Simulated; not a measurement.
# Be2Sn: one candidate of a structure search, part 2 of 3

The task: take a trial cell of Be2Sn to zero force and stress.

DFT PBE, scalar-relativistic, plane waves, PAW. Earlier steps stand in the parts before.

**3. A loose first relaxation**

input.yaml

```yaml
crystal:
  lattice:
    - [1.89052728, 1.09149644, 2.89636718]
    - [-1.89052728, 1.09149644, 2.89636718]
    - [0.0, -2.18299287, 2.89636718]
  atoms:
    - { symbol: Be, position: [0.24849515, 0.24849515, 0.24849515] }
    - { symbol: Be, position: [0.73607071, 0.73607071, 0.73607071] }
    - { symbol: Sn, position: [0.01543413, 0.01543413, 0.01543413] }
basis:
  ecutwfc: 420
kpoints:
  mp_grid: { grid: [6, 6, 6] }
hamiltonian:
  xc: pbe
scf:
  occupations: { method: gaussian, width: 0.1 }
  lower_state_search: "off"
output:
  forces: true
  stress: true
  eigenvalues: true
relax:
  adjacent_minimum: "off"
  f_tol: 0.04
  max_steps: 70
  cell: { stress_tol: 0.4 }
```

Launch:

```
> dft run input.yaml --threads 1 --pin off --max-ram 2560MiB --backend cpu --events-out ev --progress --plain --runs-dir out
```

The log of the run:

```text
Warning: RAYON_NUM_THREADS=1 ignored (pool sized by the plan → 1); use --threads N
Engine: dft, x86_64-unknown-linux-gnu
Pseudopotentials: kind: paw
Pseudopotential: Be, paw, valence charge 2, recommended cutoff 420 eV (normal), Be.paw
Pseudopotential: Sn, paw, valence charge 14, recommended cutoff 420 eV (normal), Sn.paw
Functional definition: PBE
  parameter kappa = 0.804
  parameter beta = 0.06672455060314922
  exchange = pbe_x(kappa = kappa, mu = beta*pi^2/3)
  correlation = pbe_c(beta = beta)
Crystal: 3 atoms, lattice volume = 35.860 Å³
Basis set: ecut = 420 eV, 687 PW (Γ), exchange–correlation on 50×50×50 points (8 copies of the dense FFT grid, shifted against one another)
Bands: 13, of which v1, the nominal top of the filled ones, is band 9 counted from 1 (8 counted from 0)
Symmetry: 6 space group operations
Space group: R3m (ITA 160), of the structure as read, at distance tolerance 3.3e-5 Å
k-points: 32 of 216 (time reversal used)
Non-local potential: Be, projectors of the file, l = 0: 2, l = 1: 2, l = 2: 1
Non-local potential: Sn, projectors of the file, l = 0: 2, l = 1: 2, l = 2: 2, l = 3: 2
PAW form: soft (Blöchl's): semilocal exchange-correlation on the pseudo side does not see the compensation charge
PAW one-centre angular grid: Be, 110 points (default); XC on 64 Gauss nodes
PAW one-centre angular grid: Sn, 590 points (default); XC on 64 Gauss nodes
Initial density: superposition of atomic densities (neutral atoms: chi_scale 0, normalization atom), corrected by the library's trained network
Initial wavefunctions: pseudopotential atomic-orbital guess
Functional: x = pbe(κ = 0.804, μ = 0.2195149727645171), c = pbe(β = 0.06672455060314922)
SCF iter   1: F=—  HF=-6206.275447 eV  |F-HF|=—  |Δ(HF+E_count)|=         —  Δρ=2.64e-3  dr2=2.78e-3  ethr=1.77e-3  ⟨swp⟩=6.2  Hψ=2655  notcnv=0
preconditioner: auto → none  [insulator: Δε(μ)=0.161 eV  Ē_g=18.975 eV  σ=0.100 eV  W_gap=0.74  n_scr=14 (ndim 8)  ℏωp=26.3 eV  f_vac=0.000  D(μ)=0.65/eV (n_scr^D=0)  ε∞_Penn≈2.9]
SCF iter   2: F=—  HF=-6206.273766 eV  |F-HF|=—  |Δ(HF+E_count)|=   1.68e-3  Δρ=1.65e-3  dr2=7.52e-4  ethr=1.55e-5  ⟨swp⟩=2.2  Hψ=914  notcnv=0
SCF iter   3: F=—  HF=-6206.273345 eV  |F-HF|=—  |Δ(HF+E_count)|=   4.21e-4  Δρ=5.49e-4  dr2=6.04e-5  ethr=4.18e-6  ⟨swp⟩=2.1  Hψ=684  notcnv=0
SCF iter   4: F=—  HF=-6206.273347 eV  |F-HF|=—  |Δ(HF+E_count)|=   1.52e-6  Δρ=2.45e-4  dr2=1.65e-5  ethr=3.36e-7  ⟨swp⟩=2.0  Hψ=702  notcnv=0
SCF iter   5: F=—  HF=-6206.273341 eV  |F-HF|=—  |Δ(HF+E_count)|=   5.71e-6  Δρ=3.57e-5  dr2=3.45e-7  ethr=9.16e-8  ⟨swp⟩=2.0  Hψ=679  notcnv=0
SCF iter   6: F=-6206.273341 eV  HF=-6206.273341 eV  |F-HF|=5.10e-9  |Δ(HF+E_count)|=   5.45e-9  Δρ=5.83e-6  dr2=1.30e-8  ethr=5.56e-10  ⟨swp⟩=6.0  Hψ=2064  notcnv=0
SCF 1 converged in 6 iterations: F = -6206.273341 eV  dr2 = 1.30e-8
relax step   1: F+E_penalty+E_count = -6206.27334086 eV  Δ(F+E_penalty+E_count) = +0.000e0 eV  max|allowed force component| = 4.212e0 eV/Å  Δτ_max = 0.0000 Å  P = +45.148 GPa  Ω = 35.860 Å³  (6 SCF iters, dr2 threshold 1.00e-7 eV, accepted)
Crystal: 3 atoms, lattice volume = 40.481 Å³
Basis set: ecut = 420 eV, 803 PW (Γ), exchange–correlation on 50×50×50 points (8 copies of the dense FFT grid, shifted against one another)
Initial density: handed on by an earlier stage of this run
Initial wavefunctions: those handed on with the density
iter 1 solved again at ethr=3.83e-4 eV; its pass at ethr=3.10e-3 eV (dr2=6.90e-2 eV) is discarded
SCF iter   1: F=—  HF=-6207.481774 eV  |F-HF|=—  |Δ(HF+E_count)|=         —  Δρ=1.15e-2  dr2=6.97e-2  ethr=3.83e-4  ⟨swp⟩=1.0  Hψ=3527  notcnv=0
preconditioner: auto → Kerker (q_TF=auto, 2.384 Å⁻¹)  [metal: Δε(μ)=0.076 eV  Ē_g=18.513 eV  σ=0.100 eV  W_gap=0.38  n_scr=14 (ndim 8)  ℏωp=24.8 eV  f_vac=0.006  D(μ)=1.15/eV (n_scr^D=8)]
SCF iter   2: F=—  HF=-6207.465645 eV  |F-HF|=—  |Δ(HF+E_count)|=   1.61e-2  Δρ=6.73e-3  dr2=2.47e-2  ethr=3.83e-4  ⟨swp⟩=2.2  Hψ=539  notcnv=0
SCF iter   3: F=—  HF=-6207.460022 eV  |F-HF|=—  |Δ(HF+E_count)|=   5.62e-3  Δρ=1.37e-3  dr2=1.26e-3  ethr=1.37e-4  ⟨swp⟩=2.0  Hψ=632  notcnv=0
SCF iter   4: F=—  HF=-6207.460405 eV  |F-HF|=—  |Δ(HF+E_count)|=   3.83e-4  Δρ=5.91e-4  dr2=2.77e-4  ethr=7.02e-6  ⟨swp⟩=2.7  Hψ=677  notcnv=0
SCF iter   5: F=—  HF=-6207.460593 eV  |F-HF|=—  |Δ(HF+E_count)|=   1.88e-4  Δρ=1.33e-4  dr2=1.09e-5  ethr=1.54e-6  ⟨swp⟩=2.1  Hψ=543  notcnv=0
SCF iter   6: F=—  HF=-6207.460603 eV  |F-HF|=—  |Δ(HF+E_count)|=   9.84e-6  Δρ=4.08e-5  dr2=6.17e-7  ethr=6.04e-8  ⟨swp⟩=2.7  Hψ=702  notcnv=0
SCF iter   7: F=-6207.460603 eV  HF=-6207.460603 eV  |F-HF|=2.15e-8  |Δ(HF+E_count)|=   4.06e-8  Δρ=9.65e-6  dr2=3.80e-8  ethr=1.67e-9  ⟨swp⟩=6.3  Hψ=2173  notcnv=0
SCF 2 converged in 7 iterations: F = -6207.460603 eV  dr2 = 3.80e-8
relax step   2: F+E_penalty+E_count = -6207.46060299 eV  Δ(F+E_penalty+E_count) = -1.187e0 eV  max|allowed force component| = 1.746e0 eV/Å  Δτ_max = 0.0524 Å  P = +21.222 GPa  Ω = 40.481 Å³  energy of the carried Pulay correction = -1.662e-3 eV  (7 SCF iters, dr2 threshold 3.00e-7 eV, accepted)
Crystal: 3 atoms, lattice volume = 45.608 Å³
Basis set: ecut = 420 eV, 899 PW (Γ), exchange–correlation on 50×50×50 points (8 copies of the dense FFT grid, shifted against one another)
iter 1 solved again at ethr=2.62e-4 eV; its pass at ethr=3.10e-3 eV (dr2=4.71e-2 eV) is discarded
SCF iter   1: F=—  HF=-6207.965716 eV  |F-HF|=—  |Δ(HF+E_count)|=         —  Δρ=8.59e-3  dr2=4.80e-2  ethr=2.62e-4  ⟨swp⟩=1.0  Hψ=3422  notcnv=0
preconditioner: auto → Kerker (q_TF=auto, 2.337 Å⁻¹)  [metal: Δε(μ)=0.085 eV  Ē_g=17.843 eV  σ=0.100 eV  W_gap=0.45  n_scr=14 (ndim 8)  ℏωp=23.3 eV  f_vac=0.008  D(μ)=0.98/eV (n_scr^D=6)]
SCF iter   2: F=—  HF=-6207.955300 eV  |F-HF|=—  |Δ(HF+E_count)|=   1.04e-2  Δρ=5.17e-3  dr2=1.78e-2  ethr=2.62e-4  ⟨swp⟩=1.0  Hψ=417  notcnv=0
SCF iter   3: F=—  HF=-6207.952123 eV  |F-HF|=—  |Δ(HF+E_count)|=   3.18e-3  Δρ=1.11e-3  dr2=1.05e-3  ethr=9.87e-5  ⟨swp⟩=2.0  Hψ=514  notcnv=0
SCF iter   4: F=—  HF=-6207.952556 eV  |F-HF|=—  |Δ(HF+E_count)|=   4.33e-4  Δρ=5.24e-4  dr2=2.77e-4  ethr=5.82e-6  ⟨swp⟩=2.5  Hψ=607  notcnv=0
SCF iter   5: F=—  HF=-6207.952806 eV  |F-HF|=—  |Δ(HF+E_count)|=   2.50e-4  Δρ=1.07e-4  dr2=7.18e-6  ethr=1.54e-6  ⟨swp⟩=2.1  Hψ=545  notcnv=0
SCF iter   6: F=—  HF=-6207.952817 eV  |F-HF|=—  |Δ(HF+E_count)|=   1.08e-5  Δρ=3.01e-5  dr2=3.66e-7  ethr=3.99e-8  ⟨swp⟩=3.0  Hψ=708  notcnv=0
SCF iter   7: F=-6207.952817 eV  HF=-6207.952817 eV  |F-HF|=4.25e-8  |Δ(HF+E_count)|=   3.94e-7  Δρ=9.69e-6  dr2=4.61e-8  ethr=1.67e-9  ⟨swp⟩=6.2  Hψ=2083  notcnv=0
SCF 3 converged in 7 iterations: F = -6207.952817 eV  dr2 = 4.61e-8
relax step   3: F+E_penalty+E_count = -6207.95281740 eV  Δ(F+E_penalty+E_count) = -4.922e-1 eV  max|allowed force component| = 6.542e-1 eV/Å  Δτ_max = 0.0403 Å  P = +6.308 GPa  Ω = 45.608 Å³  energy of the carried Pulay correction = -3.287e-3 eV  (7 SCF iters, dr2 threshold 3.00e-7 eV, accepted)
Crystal: 3 atoms, lattice volume = 48.232 Å³
Basis set: ecut = 420 eV, 941 PW (Γ), exchange–correlation on 50×50×50 points (8 copies of the dense FFT grid, shifted against one another)
iter 1 solved again at ethr=6.65e-5 eV; its pass at ethr=3.10e-3 eV (dr2=1.20e-2 eV) is discarded
SCF iter   1: F=—  HF=-6208.039850 eV  |F-HF|=—  |Δ(HF+E_count)|=         —  Δρ=4.56e-3  dr2=1.24e-2  ethr=6.65e-5  ⟨swp⟩=2.1  Hψ=3227  notcnv=0
preconditioner: auto → none  [insulator: Δε(μ)=0.355 eV  Ē_g=17.454 eV  σ=0.100 eV  W_gap=0.71  n_scr=14 (ndim 8)  ℏωp=22.7 eV  f_vac=0.006  D(μ)=1.10/eV (n_scr^D=8)  ε∞_Penn≈2.7]
SCF iter   2: F=—  HF=-6208.036642 eV  |F-HF|=—  |Δ(HF+E_count)|=   3.21e-3  Δρ=1.72e-3  dr2=1.12e-3  ethr=6.65e-5  ⟨swp⟩=3.0  Hψ=707  notcnv=0
SCF iter   3: F=—  HF=-6208.036663 eV  |F-HF|=—  |Δ(HF+E_count)|=   2.10e-5  Δρ=6.14e-4  dr2=1.42e-4  ethr=6.20e-6  ⟨swp⟩=2.0  Hψ=703  notcnv=0
SCF iter   4: F=—  HF=-6208.036695 eV  |F-HF|=—  |Δ(HF+E_count)|=   3.22e-5  Δρ=1.00e-4  dr2=4.76e-6  ethr=7.89e-7  ⟨swp⟩=2.1  Hψ=521  notcnv=0
SCF iter   5: F=—  HF=-6208.036698 eV  |F-HF|=—  |Δ(HF+E_count)|=   2.50e-6  Δρ=2.94e-5  dr2=7.40e-7  ethr=2.65e-8  ⟨swp⟩=2.0  Hψ=542  notcnv=0
SCF iter   6: F=-6208.036698 eV  HF=-6208.036698 eV  |F-HF|=3.41e-8  |Δ(HF+E_count)|=   7.70e-8  Δρ=7.76e-6  dr2=1.96e-8  ethr=1.67e-9  ⟨swp⟩=5.8  Hψ=1908  notcnv=0
SCF 4 converged in 6 iterations: F = -6208.036698 eV  dr2 = 1.96e-8
relax step   4: F+E_penalty+E_count = -6208.03669785 eV  Δ(F+E_penalty+E_count) = -8.388e-2 eV  max|allowed force component| = 2.035e-1 eV/Å  Δτ_max = 0.0579 Å  P = +1.088 GPa  Ω = 48.232 Å³  energy of the carried Pulay correction = -4.043e-3 eV  (6 SCF iters, dr2 threshold 3.00e-7 eV, accepted)
Crystal: 3 atoms, lattice volume = 48.840 Å³
iter 1 solved again at ethr=4.02e-6 eV; its pass at ethr=3.10e-3 eV (dr2=7.23e-4 eV) is discarded
SCF iter   1: F=—  HF=-6208.041487 eV  |F-HF|=—  |Δ(HF+E_count)|=         —  Δρ=1.26e-3  dr2=7.69e-4  ethr=4.02e-6  ⟨swp⟩=1.8  Hψ=3087  notcnv=0
preconditioner: auto → none  [insulator: Δε(μ)=0.323 eV  Ē_g=17.330 eV  σ=0.100 eV  W_gap=0.66  n_scr=14 (ndim 8)  ℏωp=22.5 eV  f_vac=0.002  D(μ)=1.09/eV (n_scr^D=8)  ε∞_Penn≈2.7]
SCF iter   2: F=—  HF=-6208.041299 eV  |F-HF|=—  |Δ(HF+E_count)|=   1.88e-4  Δρ=4.95e-4  dr2=8.31e-5  ethr=4.02e-6  ⟨swp⟩=2.3  Hψ=691  notcnv=0
SCF iter   3: F=—  HF=-6208.041291 eV  |F-HF|=—  |Δ(HF+E_count)|=   8.54e-6  Δρ=1.69e-4  dr2=9.12e-6  ethr=4.62e-7  ⟨swp⟩=2.0  Hψ=692  notcnv=0
SCF iter   4: F=-6208.041292 eV  HF=-6208.041292 eV  |F-HF|=6.77e-8  |Δ(HF+E_count)|=   1.00e-6  Δρ=1.94e-5  dr2=1.47e-7  ethr=1.67e-9  ⟨swp⟩=4.5  Hψ=2311  notcnv=0
SCF 5 converged in 4 iterations: F = -6208.041292 eV  dr2 = 1.47e-7
relax step   5: F+E_penalty+E_count = -6208.04129164 eV  Δ(F+E_penalty+E_count) = -4.594e-3 eV  max|allowed force component| = 6.248e-2 eV/Å  Δτ_max = 0.0113 Å  P = +0.090 GPa  Ω = 48.840 Å³  energy of the carried Pulay correction = -4.211e-3 eV  (4 SCF iters, dr2 threshold 3.00e-7 eV, accepted)
Crystal: 3 atoms, lattice volume = 48.929 Å³
iter 1 solved again at ethr=3.95e-7 eV; its pass at ethr=3.10e-3 eV (dr2=7.11e-5 eV) is discarded
SCF iter   1: F=—  HF=-6208.041600 eV  |F-HF|=—  |Δ(HF+E_count)|=         —  Δρ=4.31e-4  dr2=7.24e-5  ethr=3.95e-7  ⟨swp⟩=2.1  Hψ=2980  notcnv=0
preconditioner: auto → none  [insulator: Δε(μ)=0.296 eV  Ē_g=17.310 eV  σ=0.100 eV  W_gap=0.63  n_scr=14 (ndim 8)  ℏωp=22.5 eV  f_vac=0.002  D(μ)=1.06/eV (n_scr^D=8)  ε∞_Penn≈2.7]
SCF iter   2: F=—  HF=-6208.041579 eV  |F-HF|=—  |Δ(HF+E_count)|=   2.13e-5  Δρ=1.78e-4  dr2=8.74e-6  ethr=3.95e-7  ⟨swp⟩=2.5  Hψ=692  notcnv=0
SCF iter   3: F=—  HF=-6208.041579 eV  |F-HF|=—  |Δ(HF+E_count)|=   2.16e-7  Δρ=6.11e-5  dr2=9.63e-7  ethr=4.86e-8  ⟨swp⟩=1.3  Hψ=461  notcnv=0
SCF iter   4: F=-6208.041579 eV  HF=-6208.041579 eV  |F-HF|=3.53e-9  |Δ(HF+E_count)|=   8.23e-8  Δρ=5.15e-6  dr2=8.55e-9  ethr=1.36e-9  ⟨swp⟩=5.7  Hψ=2007  notcnv=0
SCF 6 converged in 4 iterations: F = -6208.041579 eV  dr2 = 8.55e-9
relax step   6: F+E_penalty+E_count = -6208.04157917 eV  Δ(F+E_penalty+E_count) = -2.875e-4 eV  max|allowed force component| = 1.274e-2 eV/Å  Δτ_max = 0.0045 Å  P = -0.054 GPa  Ω = 48.929 Å³  energy of the carried Pulay correction = -4.236e-3 eV  (4 SCF iters, dr2 threshold 2.44e-7 eV, accepted)
Basis set: ecut = 420 eV, 941 PW (Γ), exchange–correlation on 60×60×60 points (8 copies of the dense FFT grid, shifted against one another)
Initial wavefunctions: pseudopotential atomic-orbital guess (no wavefunctions were taken with the density)
iter 1 solved again at ethr=1.69e-6 eV; its pass at ethr=3.10e-3 eV (dr2=3.04e-4 eV) is discarded
SCF iter   1: F=—  HF=-6208.051182 eV  |F-HF|=—  |Δ(HF+E_count)|=         —  Δρ=2.81e-4  dr2=8.44e-6  ethr=1.69e-6  ⟨swp⟩=2.0  Hψ=3381  notcnv=0
preconditioner: auto → none  [insulator: Δε(μ)=0.296 eV  Ē_g=17.305 eV  σ=0.100 eV  W_gap=0.62  n_scr=14 (ndim 8)  ℏωp=22.5 eV  f_vac=0.002  D(μ)=1.05/eV (n_scr^D=8)  ε∞_Penn≈2.7]
SCF iter   2: F=—  HF=-6208.051222 eV  |F-HF|=—  |Δ(HF+E_count)|=   3.98e-5  Δρ=1.33e-4  dr2=1.45e-6  ethr=4.69e-8  ⟨swp⟩=3.0  Hψ=706  notcnv=0
SCF iter   3: F=—  HF=-6208.051233 eV  |F-HF|=—  |Δ(HF+E_count)|=   1.15e-5  Δρ=2.72e-5  dr2=1.13e-7  ethr=8.04e-9  ⟨swp⟩=2.0  Hψ=543  notcnv=0
SCF iter   4: F=—  HF=-6208.051234 eV  |F-HF|=—  |Δ(HF+E_count)|=   4.23e-7  Δρ=4.87e-6  dr2=6.00e-9  ethr=6.29e-10  ⟨swp⟩=2.0  Hψ=703  notcnv=0
SCF iter   5: F=-6208.051234 eV  HF=-6208.051234 eV  |F-HF|=2.06e-10  |Δ(HF+E_count)|=   9.93e-9  Δρ=6.69e-7  dr2=9.39e-11  ethr=1.07e-11  ⟨swp⟩=5.0  Hψ=1512  notcnv=0
SCF 7 converged in 5 iterations: F = -6208.051234 eV  dr2 = 9.39e-11
relax step   7: F+E_penalty+E_count = -6208.05123367 eV  Δ(F+E_penalty+E_count) = -9.655e-3 eV  max|allowed force component| = 1.269e-2 eV/Å  Δτ_max = 0.0000 Å  P = +0.176 GPa  Ω = 48.929 Å³  stress off target by 4.03e-1 GPa  SCF on the basis re-selected at this cell (its energy is not comparable with the rows above)  (5 SCF iters)
basis re-selected at this cell: Δ(F+E_penalty+E_count) = -9.655e-3 eV, ΔP = +0.231 GPa vs the last step (what re-selecting the basis moved, of the pressure what is left beyond the Pulay correction that the steps carried, after the strain that the cell walked since its last selection, with what the two solves' SCF thresholds leave and, on support functions, any second-order correction that the steps lacked; it is no measure of the basis error at this ecutwfc). The dense FFT grid was sized anew with the basis: this SCF ran on 30×30×30 points, the steps before it on 25×25×25, so part of this shift can come from that change (see relax.cell in the input reference). This SCF's stress stands 4.03e-1 GPa from its target on what of the cell is left free (relax.cell.stress_tol is 4.00e-1 GPa) and its largest allowed force component is 1.27e-2 eV/Å (relax.f_tol is 4.00e-2 eV/Å): not within both, so this SCF does not close the relaxation
Crystal: 3 atoms, lattice volume = 49.040 Å³
iter 1 solved again at ethr=5.82e-7 eV; its pass at ethr=3.10e-3 eV (dr2=1.05e-4 eV) is discarded
SCF iter   1: F=—  HF=-6208.051604 eV  |F-HF|=—  |Δ(HF+E_count)|=         —  Δρ=4.48e-4  dr2=8.06e-5  ethr=5.82e-7  ⟨swp⟩=3.0  Hψ=3110  notcnv=0
preconditioner: auto → none  [insulator: Δε(μ)=0.227 eV  Ē_g=17.296 eV  σ=0.100 eV  W_gap=0.56  n_scr=14 (ndim 8)  ℏωp=22.5 eV  f_vac=0.002  D(μ)=0.93/eV (n_scr^D=0)  ε∞_Penn≈2.7]
SCF iter   2: F=—  HF=-6208.051608 eV  |F-HF|=—  |Δ(HF+E_count)|=   4.35e-6  Δρ=2.00e-4  dr2=1.11e-5  ethr=4.48e-7  ⟨swp⟩=2.6  Hψ=699  notcnv=0
SCF iter   3: F=—  HF=-6208.051612 eV  |F-HF|=—  |Δ(HF+E_count)|=   4.40e-6  Δρ=5.24e-5  dr2=7.99e-7  ethr=6.15e-8  ⟨swp⟩=2.0  Hψ=555  notcnv=0
SCF iter   4: F=-6208.051613 eV  HF=-6208.051613 eV  |F-HF|=6.06e-9  |Δ(HF+E_count)|=   3.40e-7  Δρ=9.01e-6  dr2=3.50e-8  ethr=1.67e-9  ⟨swp⟩=5.9  Hψ=2055  notcnv=0
SCF 8 converged in 4 iterations: F = -6208.051613 eV  dr2 = 3.50e-8
relax step   8: F+E_penalty+E_count = -6208.05161272 eV  Δ(F+E_penalty+E_count) = -3.791e-4 eV  max|allowed force component| = 1.943e-2 eV/Å  Δτ_max = 0.0102 Å  P = +0.019 GPa  Ω = 49.040 Å³  energy of the carried Pulay correction = -2.358e-5 eV  (4 SCF iters, dr2 threshold 3.00e-7 eV, accepted)
iter 1 solved again at ethr=1.51e-6 eV; its pass at ethr=3.10e-3 eV (dr2=2.72e-4 eV) is discarded
SCF iter   1: F=—  HF=-6208.051631 eV  |F-HF|=—  |Δ(HF+E_count)|=         —  Δρ=1.03e-5  dr2=3.66e-8  ethr=1.51e-6  ⟨swp⟩=2.0  Hψ=3377  notcnv=0
eigensolver tolerance schedule: the retry pair's looser diagonalisation over-reported the residual by 7444.67 of it (diagonalisation noise at an unbounded share of the residual, at the tolerance the schedule requests for it); recorded, not acted on — ethr = c·dr2/N_el stays at c = 1.0e-1
preconditioner: auto → none  [insulator: Δε(μ)=0.228 eV  Ē_g=17.293 eV  σ=0.100 eV  W_gap=0.56  n_scr=14 (ndim 8)  ℏωp=22.5 eV  f_vac=0.002  D(μ)=0.93/eV (n_scr^D=0)  ε∞_Penn≈2.7]
SCF iter   2: F=—  HF=-6208.051641 eV  |F-HF|=—  |Δ(HF+E_count)|=   9.10e-6  Δρ=4.26e-6  dr2=3.96e-9  ethr=2.03e-10  ⟨swp⟩=3.0  Hψ=791  notcnv=0
SCF iter   3: F=-6208.051641 eV  HF=-6208.051641 eV  |F-HF|=1.72e-9  |Δ(HF+E_count)|=   6.21e-9  Δρ=1.96e-6  dr2=8.05e-10  ethr=1.07e-11  ⟨swp⟩=5.7  Hψ=1765  notcnv=0
SCF 9 converged in 3 iterations: F = -6208.051641 eV  dr2 = 8.05e-10
relax step   9: F+E_penalty+E_count = -6208.05164052 eV  Δ(F+E_penalty+E_count) = -2.779e-5 eV  max|allowed force component| = 1.942e-2 eV/Å  Δτ_max = 0.0000 Å  P = +0.019 GPa  Ω = 49.040 Å³  stress off target by 4.84e-2 GPa  SCF on the basis re-selected at this cell (its energy is not comparable with the rows above)  (3 SCF iters)
basis re-selected at this cell: Δ(F+E_penalty+E_count) = -2.779e-5 eV, ΔP = -0.000 GPa vs the last step (what re-selecting the basis moved, of the pressure what is left beyond the Pulay correction that the steps carried, after the strain that the cell walked since its last selection, with what the two solves' SCF thresholds leave and, on support functions, any second-order correction that the steps lacked; it is no measure of the basis error at this ecutwfc). This SCF's stress stands 4.84e-2 GPa from its target on what of the cell is left free (relax.cell.stress_tol is 4.00e-1 GPa) and its largest allowed force component is 1.94e-2 eV/Å (relax.f_tol is 4.00e-2 eV/Å): within both
SCF converged after 3 iterations
Free energy (F): -6208.051641 eV
Harris-Foulkes:  -6208.051641 eV  (|F-HF|=1.72e-9)
Internal energy: -6208.046996 eV  (E = F + TS)
E sigma→0 (E₀):  -6208.049318 eV
Entropy (-TS):   -0.004645 eV (-1.548 meV/atom)
Fermi energy:    8.538994 eV
--- Per-component energies (eV) ---
  E_band       = -98.088828
  E_kinetic    = 224.941436
  E_local      = -1100.295566  (includes V_loc(G=0)·N_el)
  E_nonlocal   = -22.906125
  E_hartree    = 649.110455
  E_xc         = -419.293282
  E_vxc        = -134.516520  (∫ρ·V_xc dr)
  E_paw        = -4258.516359  (= ΣΔE_a)
  E_vpaw       = -363.533044  (= ΣTr[D̂ρ^β])
  E_aug_tail   = -0.000001  (compensation charges beyond the density's cutoff)
  E_ewald      = -1281.087555
  E_smearing   = -0.004645  (= −TS)
  E_closure    = 0.000000  (closes the sum)
  Σ components = -6208.051641   (vs F -6208.051641, Δ=0.00e0)
--- Forces (eV/Å), atoms counted from 1 ---
  atom   1  Be    -0.00000000    -0.00000000    -0.01942316
  atom   2  Be     0.00000000     0.00000000     0.00721065
  atom   3  Sn     0.00000000     0.00000000     0.01221007
  max |Σ_I F_I| component: 2.45e-6 eV/Å
--- Stress (GPa, compression-positive) ---
        0.048400       0.000000       0.000000
        0.000000       0.048400      -0.000000
        0.000000      -0.000000      -0.040001
  P = ⅓ Tr σ = 0.0189 GPa (0.189 kbar)
--- Band table (eV; the first three rows and the last of 32) ---
  k-point 0: bands = ["-12.8775", "-12.8775", "-12.8773", "-12.7910", "-12.7910", "-2.4919", "9.4178", "9.5213", "9.5213", "9.5787", "9.7990", "9.7990", "12.3839"]
  k-point 1: bands = ["-12.8749", "-12.8721", "-12.8719", "-12.7909", "-12.7907", "-2.1719", "6.5215", "8.3464", "8.5031", "10.6007", "10.6546", "10.6836", "12.9873"]
  k-point 2: bands = ["-12.8697", "-12.8628", "-12.8626", "-12.7891", "-12.7885", "-1.2624", "3.6186", "7.6230", "7.7915", "10.4042", "10.4933", "10.5253", "12.8844"]
  k-point 31: bands = ["-12.8654", "-12.8596", "-12.8596", "-12.7870", "-12.7870", "-0.4363", "1.9910", "7.5166", "7.5166", "10.3059", "10.3059", "10.5660", "12.8039"]
--- Relaxed structure (7 steps of the walk, 7 accepted, 2 SCFs on fresh bases) ---
  F+E_penalty+E_count = -6208.05164052 eV   max|allowed force component| = 1.942e-2 eV/Å   (the final SCF, on the basis selected at the relaxed cell)
  cell:  # Å, volume = 49.0401 Å³
    - [2.0480256241632073, 1.182428147360039, 3.375125314414626]
    - [-2.0480256241632073, 1.182428147360039, 3.375125314414626]
    - [3.021281997883775e-33, -2.364856288893598, 3.3751253164558523]
  atoms:
    - { symbol: Be, position: [0.24777769408114103, 0.24777769408114103, 0.24777769408114103] }
    - { symbol: Be, position: [0.7523333912733521, 0.7523333912733521, 0.7523333912733521] }
    - { symbol: Sn, position: [-0.00011109535449294607, -0.00011109535449294607, -0.00011109535449294744] }
```

It took 13 s on 1 thread of INTEL XEON PLATINUM 8581C at 2.10GHz (Emerald Rapids), shared host; peak memory 0.4 GiB.

Relaxation path:

```csv
step,E - E(step 1) (eV/cell),largest force component (eV/Å),pressure (GPa),volume (Å³)
1,0.0000,4.2122,45.15,35.86
2,-1.1873,1.7461,21.22,40.48
3,-1.6795,0.6542,6.31,45.61
4,-1.7634,0.2035,1.09,48.23
5,-1.7680,0.0625,0.09,48.84
6,-1.7682,0.0127,-0.05,48.93
7,-1.7779,0.0127,0.18,48.93
8,-1.7783,0.0194,0.02,49.04
9,-1.7783,0.0194,0.02,49.04
```

Step 1 is the start. Steps 7, 9 each repeat the geometry before them on a plane-wave basis chosen anew, so the energy can jump there without any move.

Lengths and angles in the start's conventional setting:

|  | before | after | change |
| --- | --- | --- | --- |
| a (Å) | 3.781 | 4.096 | +8.3 % |
| b (Å) | 3.781 | 4.096 | +8.3 % |
| c (Å) | 8.689 | 10.125 | +16.5 % |
| volume (Å³/atom) | 11.95 | 16.35 | +36.8 % |
| shortest distance (Å) | 2.025 | 2.507 | +23.8 % |
| space group (0.01 Å) | R3m | R-3m | changed |

The run keeps the 6 symmetry operations of the start, so it could not have lowered the symmetry.

(Continued in part 3 of 3.)
